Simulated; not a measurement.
Program: an electronic-structure code.

Input file:

```yaml
crystal:
  lattice:
    - [0.80069, 4.30866, 4.790084]
    - [0.80069, -4.30866, 4.790084]
    - [4.98637, 0.0, 0.0]
  atoms:
    - { symbol: Li, position: [0.00287872, -0.03391774, 0.49559779] }
    - { symbol: Li, position: [0.27670267, 0.1982372, 0.68054054] }
    - { symbol: Li, position: [0.46824352, 0.09284625, 0.13261567] }
    - { symbol: Li, position: [0.07038983, 0.3924796, 0.28233709] }
    - { symbol: Mn, position: [0.6804757, 0.32130672, 0.48476303], spin: 3.5 }
    - { symbol: Mn, position: [0.34946935, 0.6449921, 0.5160416], spin: 3.5 }
    - { symbol: O, position: [0.10209253, 0.1004749, 0.14328001] }
    - { symbol: O, position: [0.39290246, 0.36499549, 0.37146678] }
    - { symbol: O, position: [0.95240414, 0.27168694, 0.64513601] }
    - { symbol: O, position: [0.26985829, 0.52365701, 0.86598753] }
    - { symbol: O, position: [0.56142695, 0.19067864, 0.82727937] }
    - { symbol: O, position: [0.24432918, 0.91929815, 0.66991182] }
    - { symbol: Li, position: [0.52612796, 0.48459024, -0.04002577] }
    - { symbol: Li, position: [0.75801729, 0.74618113, 0.25165837] }
    - { symbol: Li, position: [0.93693139, 0.50925799, 0.72163482] }
    - { symbol: Li, position: [0.65785966, 0.91764525, 0.70718082] }
    - { symbol: Mn, position: [0.18622189, 0.80000405, 0.00415605], spin: 3.5 }
    - { symbol: Mn, position: [0.87290115, 0.1579927, -0.01387797], spin: 3.5 }
    - { symbol: O, position: [0.62234281, 0.60580176, 0.61521947] }
    - { symbol: O, position: [0.88301401, 0.88099736, 0.93113935] }
    - { symbol: O, position: [0.4260185, 0.76608475, 0.19425193] }
    - { symbol: O, position: [0.740163, 0.06288004, 0.33751164] }
    - { symbol: O, position: [0.07439495, 0.64861188, 0.33872182] }
    - { symbol: O, position: [0.80905483, 0.41132419, 0.13890557] }
magnetization:
  spin_polarized: true
basis:
  ecutwfc: 420.0
kpoints:
  mp_grid: { grid: [2, 2, 2] }
hamiltonian:
  xc: pbe
  dispersion: d3bj
scf:
  occupations: { method: fermi_dirac, width: 0.05 }
  lower_state_search: "off"
  max_iter: 87
md:
  timestep: 1
  n_steps: 25
  ensemble: nvt_langevin
  temperature: 2400.0
  initial_velocities: zero
  seed: 457383
  temperature_schedule: [{ n_steps: 500, end_temperature: 100.0 }]
```

Run as:

```bash
$ dft run input.yaml --threads 2 --pin off --max-ram 5120MiB --backend cpu --events-out ev --progress --plain --runs-dir out
```

Q: Does this input run?

A: The input was rejected before any iteration.

```
Error: invalid value for `md.temperature_schedule`: takes 500 steps (the sum of its n_steps), more than the run's md.n_steps: 25 — raise that, or shorten the schedule
```

Timing: the PBE-D3(BJ) dynamics run behind this (24 atoms in its input) lasted 0.05 s of wall time on 2 threads of Intel Xeon Platinum 8488C (Sapphire Rapids), with a peak memory of 0.1 GiB. The host was shared, so the time is rough. The program was a development build.
